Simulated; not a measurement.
**C₂H₄BNO: a spread of methods and bases**

How do the results and run time of C₂H₄BNO respond when the settings are drawn wide?

Program: an electronic-structure code, Gaussian basis. Level of theory: the settings change from run to run. These are calculated values, not measurements.

**1. The geometry**

An earlier PBE0-D4 in a triple-zeta def2 set relaxation fixed the geometry.

SMILES `NB1CC1=O`, 9 atoms, charge 0, spin multiplicity 1.

Atoms are counted from 1 here; the program's logs count them from 0.

Bond lengths: N1–B2 1.371 Å, N1–H6 1.008 Å, N1–H7 1.006 Å, B2–C3 1.566 Å, B2–C4 1.538 Å, C3–C4 1.515 Å, C3–H8 1.090 Å, C3–H9 1.094 Å, C4–O5 1.197 Å. Angles: B2–N1–H6 122.9°, B2–N1–H7 122.9°, H6–N1–H7 114.2°, N1–B2–C3 146.1°, N1–B2–C4 155.4°, C3–B2–C4 58.4°, B2–C3–C4 59.9°, B2–C3–H8 126.2°, B2–C3–H9 114.8°, C4–C3–H8 119.9°, C4–C3–H9 113.5°, H8–C3–H9 112.4°, B2–C4–C3 61.7°, B2–C4–O5 158.2°, C3–C4–O5 139.3°.

Geometry (Å):

```xyz
9

N    -0.6769    1.4211   -0.6459
B    -0.0548    0.2668   -0.2439
C     0.1467   -0.7655    0.9166
C     0.8215   -0.9850   -0.4224
O     1.4604   -1.8225   -0.9908
H    -1.3201    1.9296   -0.0599
H    -0.5305    1.8330   -1.5525
H    -0.5920   -1.4814    1.2773
H     0.8343   -0.4425    1.7044
```

**2. B97/def2-TZVPP**

Contents of in.yaml:

```yaml
crystal:
  periodic: [false, false, false]
  atoms:
    - {symbol: N, position_ang: [-0.676926, 1.421080, -0.645907]}
    - {symbol: B, position_ang: [-0.054815, 0.266833, -0.243913]}
    - {symbol: C, position_ang: [0.146716, -0.765467, 0.916586]}
    - {symbol: C, position_ang: [0.821512, -0.985002, -0.422390]}
    - {symbol: O, position_ang: [1.460367, -1.822481, -0.990804]}
    - {symbol: H, position_ang: [-1.320068, 1.929625, -0.059896]}
    - {symbol: H, position_ang: [-0.530507, 1.833031, -1.552477]}
    - {symbol: H, position_ang: [-0.592042, -1.481437, 1.277317]}
    - {symbol: H, position_ang: [0.834263, -0.442480, 1.704382]}
basis:
  gaussian: {orbitals: def2-TZVPP}
hamiltonian: {xc: {name: B97}}
output: {forces: true}
```

Launch:

```
dft run in.yaml --threads 2 --pin off --events-out ev --progress --plain --max-ram 4352MiB
```

What it wrote:

```text
Functional definition: B97
  name "B97"
  cite "Becke, J. Chem. Phys. 107, 8554 (1997) doi:10.1063/1.475007"
  parameter cx = 0.1943
  parameter cx0 = 0.8094
  parameter cx1 = 0.5073
  parameter cx2 = 0.7481
  parameter css0 = 0.1737
  parameter css1 = 2.3487
  parameter css2 = -2.4868
  parameter cos0 = 0.9454
  parameter cos1 = 0.7471
  parameter cos2 = -4.5961
  exchange = spin_sum(e_x_unif_s*poly(b97_u_x, cx0, cx1, cx2)) + cx*exact_x
  correlation = spin_sum(e_c_pw_same_spin*poly(b97_u_same, css0, css1, css2))
      + integral(e_c_pw_opposite_spin*poly(b97_u_opposite, cos0, cos1, cos2))
1071 factors; their error is unknown
mean field evaluation 1: about -6341.2926 eV, gradient 7.4e1 eV
mean field evaluation 2: about -6334.3788 eV, gradient 9.1e1 eV
mean field evaluation 4: about -6351.8922 eV, gradient 7.9e0 eV
mean field evaluation 8: about -6352.0113 eV, gradient 1.4e-1 eV
mean field evaluation 16: about -6352.0122 eV, gradient 5.3e-4 eV
mean field -6352.01220307 eV, -233.4321429144 hartree, gradient 8.2e-5 eV, S^2 0.000000; 0 other end points of the search recorded, 0 dependent functions left out
the calculation of the forces begins
reference -6352.01222755 eV, -233.4321438138 hartree; 18, 18 occupied and 193, 193 virtual orbitals, 1071 factors
Total energy: -6352.01222755 eV, -233.4321438138 hartree
Atom 0 at    -0.676926     1.421080    -0.645907 Å, force    -0.071556     0.139457    -0.060652 eV/Å
Atom 1 at    -0.054815     0.266833    -0.243913 Å, force    -0.027568     0.085727    -0.047910 eV/Å
Atom 2 at     0.146716    -0.765467     0.916586 Å, force    -0.118964    -0.050114     0.396495 eV/Å
Atom 3 at     0.821512    -0.985002    -0.422390 Å, force     0.019020     0.100021    -0.114921 eV/Å
Atom 4 at     1.460367    -1.822481    -0.990804 Å, force     0.249861    -0.325393    -0.220367 eV/Å
Atom 5 at    -1.320068     1.929625    -0.059896 Å, force    -0.043829     0.044477     0.021407 eV/Å
Atom 6 at    -0.530507     1.833031    -1.552477 Å, force    -0.005365     0.039054    -0.044461 eV/Å
Atom 7 at    -0.592042    -1.481437     1.277317 Å, force    -0.012411    -0.023659     0.026547 eV/Å
Atom 8 at     0.834263    -0.442480     1.704382 Å, force     0.010812    -0.009571     0.043862 eV/Å
Dipole moment:    -0.518306     0.754976     0.177573 e Å
```

It took 7 s on 2 threads of Arm Neoverse V2, shared host; peak memory 0.47 GiB.

Largest force 0.466 eV/Å, dipole 4.48 D.

**3. revPBE/cc-pVDZ**

This run has D4 dispersion, the search for lower states set to light.

in.yaml, as its differences from that of step 2:

```diff
@@ -13,4 +13,5 @@
 basis:
-  gaussian: {orbitals: def2-TZVPP}
-hamiltonian: {xc: {name: B97}}
+  gaussian: {orbitals: cc-pVDZ}
+hamiltonian: {xc: {name: revPBE}, dispersion: d4}
+scf: {lower_state_search: light}
 output: {forces: true}
```

Same command.

What it wrote:

```text
Functional definition: revPBE
  name "revPBE"
  cite "Zhang & Yang, Phys. Rev. Lett. 80, 890 (1998) doi:10.1103/PhysRevLett.80.890"
  cite "Perdew, Burke & Ernzerhof, Phys. Rev. Lett. 77, 3865 (1996) doi:10.1103/PhysRevLett.77.3865"
  parameter kappa = 1.245
  parameter beta = 0.06672455060314922
  exchange = pbe_x(kappa = kappa, mu = beta*pi^2/3)
  correlation = pbe_c(beta = beta)
1079 factors; their error is unknown
mean field evaluation 1: about -6339.4007 eV, gradient 7.0e1 eV
mean field evaluation 2: about -6324.6066 eV, gradient 1.0e2 eV
mean field evaluation 4: about -6349.9713 eV, gradient 1.0e1 eV
mean field evaluation 8: about -6350.1783 eV, gradient 2.9e-1 eV
mean field evaluation 16: about -6350.1199 eV, gradient 1.8e-4 eV
mean field -6350.11986716 eV, -233.3626008521 hartree, gradient 1.9e-5 eV, S^2 0.000000; 0 other end points of the search recorded, 0 dependent functions left out
the calculation of the forces begins
reference -6350.11990518 eV, -233.3626022496 hartree; 18, 18 occupied and 72, 72 virtual orbitals, 1079 factors
Total energy: -6350.61254524 eV, -233.3807064376 hartree
Atom 0 at    -0.676926     1.421080    -0.645907 Å, force     0.013964    -0.061948     0.026218 eV/Å
Atom 1 at    -0.054815     0.266833    -0.243913 Å, force     0.081054     0.022845    -0.075422 eV/Å
Atom 2 at     0.146716    -0.765467     0.916586 Å, force    -0.213998     0.076432     0.239090 eV/Å
Atom 3 at     0.821512    -0.985002    -0.422390 Å, force    -0.523090     0.974786     0.339220 eV/Å
Atom 4 at     1.460367    -1.822481    -0.990804 Å, force     1.090139    -1.459231    -0.982381 eV/Å
Atom 5 at    -1.320068     1.929625    -0.059896 Å, force    -0.472144     0.385842     0.388629 eV/Å
Atom 6 at    -0.530507     1.833031    -1.552477 Å, force     0.084699     0.296256    -0.591407 eV/Å
Atom 7 at    -0.592042    -1.481437     1.277317 Å, force    -0.394136    -0.389215     0.235484 eV/Å
Atom 8 at     0.834263    -0.442480     1.704382 Å, force     0.333513     0.154232     0.420570 eV/Å
Dipole moment:    -0.474656     0.706806     0.130911 e Å
```

Run time: 1.1 s. Hardware: 2 threads of Arm Neoverse V2, shared host.

Largest force 2.070 eV/Å, dipole 4.14 D.

**4. SVWN5/cc-pVTZ**

Set apart from the defaults: charge +1, multiplicity 2, atoms shaken by 0.15 Å.

Contents of in.yaml:

```yaml
crystal:
  periodic: [false, false, false]
  atoms:
    - {symbol: N, position_ang: [-0.977199, 1.318477, -0.784666]}
    - {symbol: B, position_ang: [-0.320418, 0.139986, -0.460626]}
    - {symbol: C, position_ang: [0.197458, -0.642433, 0.914753]}
    - {symbol: C, position_ang: [0.828543, -0.634605, -0.526927]}
    - {symbol: O, position_ang: [1.233176, -2.023195, -1.157284]}
    - {symbol: H, position_ang: [-1.429567, 1.727622, -0.097496]}
    - {symbol: H, position_ang: [-0.316654, 1.860641, -1.670622]}
    - {symbol: H, position_ang: [-0.887468, -1.378763, 1.231455]}
    - {symbol: H, position_ang: [0.638254, -0.491311, 1.673885]}
basis:
  gaussian: {orbitals: cc-pVTZ}
total_charge: 1
magnetization: {spin_polarized: true, initial_magnetization: 1}
hamiltonian: {xc: {name: SVWN5}}
output: {forces: true}
```

Launched as before.

What it wrote:

```text
Functional definition: SVWN5
  name "SVWN5"
  cite "Dirac, Proc. Camb. Phil. Soc. 26, 376 (1930) doi:10.1017/S0305004100016108"
  cite "Slater, Phys. Rev. 81, 385 (1951) doi:10.1103/PhysRev.81.385"
  cite "Vosko, Wilk & Nusair, Can. J. Phys. 58, 1200 (1980) doi:10.1139/p80-159"
  exchange = slater_x
  correlation = vwn5_c
1122 factors; their error is unknown
mean field evaluation 1: about -6261.1473 eV, gradient 7.5e1 eV
mean field evaluation 2: about -6150.8978 eV, gradient 1.5e2 eV
mean field evaluation 4: about -6268.3357 eV, gradient 5.7e1 eV
mean field evaluation 8: about -6284.5378 eV, gradient 6.7e0 eV
mean field evaluation 16: about -6284.7140 eV, gradient 2.1e-2 eV
mean field evaluation 32: about -6281.4030 eV, gradient 1.6e1 eV
mean field -6284.71399159 eV, -230.9589792587 hartree, gradient 1.7e-5 eV, S^2 0.797112; 6 other end points of the search recorded, 0 dependent functions left out
the calculation of the forces begins
reference -6284.71402354 eV, -230.9589804331 hartree; 18, 17 occupied and 188, 189 virtual orbitals, 1122 factors
Total energy: -6284.71402354 eV, -230.9589804331 hartree
Atom 0 at    -0.977199     1.318477    -0.784666 Å, force     6.652985    -3.029268    -7.078866 eV/Å
Atom 1 at    -0.320418     0.139986    -0.460626 Å, force    -1.781173     4.118520     0.913535 eV/Å
Atom 2 at     0.197458    -0.642433     0.914753 Å, force    -9.294668    -4.272322   -11.994193 eV/Å
Atom 3 at     0.828543    -0.634605    -0.526927 Å, force     3.136156   -10.644931    -2.417583 eV/Å
Atom 4 at     1.233176    -2.023195    -1.157284 Å, force    -1.907045     7.433885     3.692015 eV/Å
Atom 5 at    -1.429567     1.727622    -0.097496 Å, force    -3.367171     3.660135     3.966416 eV/Å
Atom 6 at    -0.316654     1.860641    -1.670622 Å, force    -3.079270    -1.345598     3.311273 eV/Å
Atom 7 at    -0.887468    -1.378763     1.231455 Å, force     3.257208     1.149440    -1.049254 eV/Å
Atom 8 at     0.638254    -0.491311     1.673885 Å, force     6.382977     2.930139    10.656657 eV/Å
Dipole moment:    -0.425423     0.692433     0.313998 e Å
```

Run time: 5.5 s. Hardware: 2 threads of Arm Neoverse V2, shared host; peak memory 0.35 GiB.

Largest force 15.764 eV/Å, ⟨S²⟩ 0.797.

**5. SVWN5/STO-3G**

Options: density fitting with cc-pVTZ-jkfit.

Contents of in.yaml:

```yaml
crystal:
  periodic: [false, false, false]
  atoms:
    - {symbol: N, position_ang: [-0.676926, 1.421080, -0.645907]}
    - {symbol: B, position_ang: [-0.054815, 0.266833, -0.243913]}
    - {symbol: C, position_ang: [0.146716, -0.765467, 0.916586]}
    - {symbol: C, position_ang: [0.821512, -0.985002, -0.422390]}
    - {symbol: O, position_ang: [1.460367, -1.822481, -0.990804]}
    - {symbol: H, position_ang: [-1.320068, 1.929625, -0.059896]}
    - {symbol: H, position_ang: [-0.530507, 1.833031, -1.552477]}
    - {symbol: H, position_ang: [-0.592042, -1.481437, 1.277317]}
    - {symbol: H, position_ang: [0.834263, -0.442480, 1.704382]}
basis:
  gaussian: {orbitals: STO-3G, fitting: {mean_field: cc-pVTZ-jkfit}}
hamiltonian: {xc: {name: SVWN5}}
```

Same command.

What it wrote:

```text
Functional definition: SVWN5
  name "SVWN5"
  cite "Dirac, Proc. Camb. Phil. Soc. 26, 376 (1930) doi:10.1017/S0305004100016108"
  cite "Slater, Phys. Rev. 81, 385 (1951) doi:10.1103/PhysRev.81.385"
  cite "Vosko, Wilk & Nusair, Can. J. Phys. 58, 1200 (1980) doi:10.1139/p80-159"
  exchange = slater_x
  correlation = vwn5_c
515 factors; integrals over basis functions are off by at most 8.0e-4 eV
mean field evaluation 1: about -6213.5947 eV, gradient 1.8e1 eV
mean field evaluation 2: about -6210.2194 eV, gradient 4.1e1 eV
mean field evaluation 4: about -6214.4539 eV, gradient 2.2e0 eV
mean field evaluation 8: about -6214.4730 eV, gradient 3.1e-2 eV
mean field -6214.47302369 eV, -228.3776712994 hartree, gradient 6.4e-5 eV, S^2 0.000000; 0 other end points of the search recorded, 0 dependent functions left out
reference -6214.47304422 eV, -228.3776720539 hartree; 18, 18 occupied and 11, 11 virtual orbitals, 515 factors
Total energy: -6214.47304422 eV, -228.3776720539 hartree
```

Run time: 0.25 s. Hardware: 2 threads of Arm Neoverse V2, shared host.

[end of part 1 of 2]
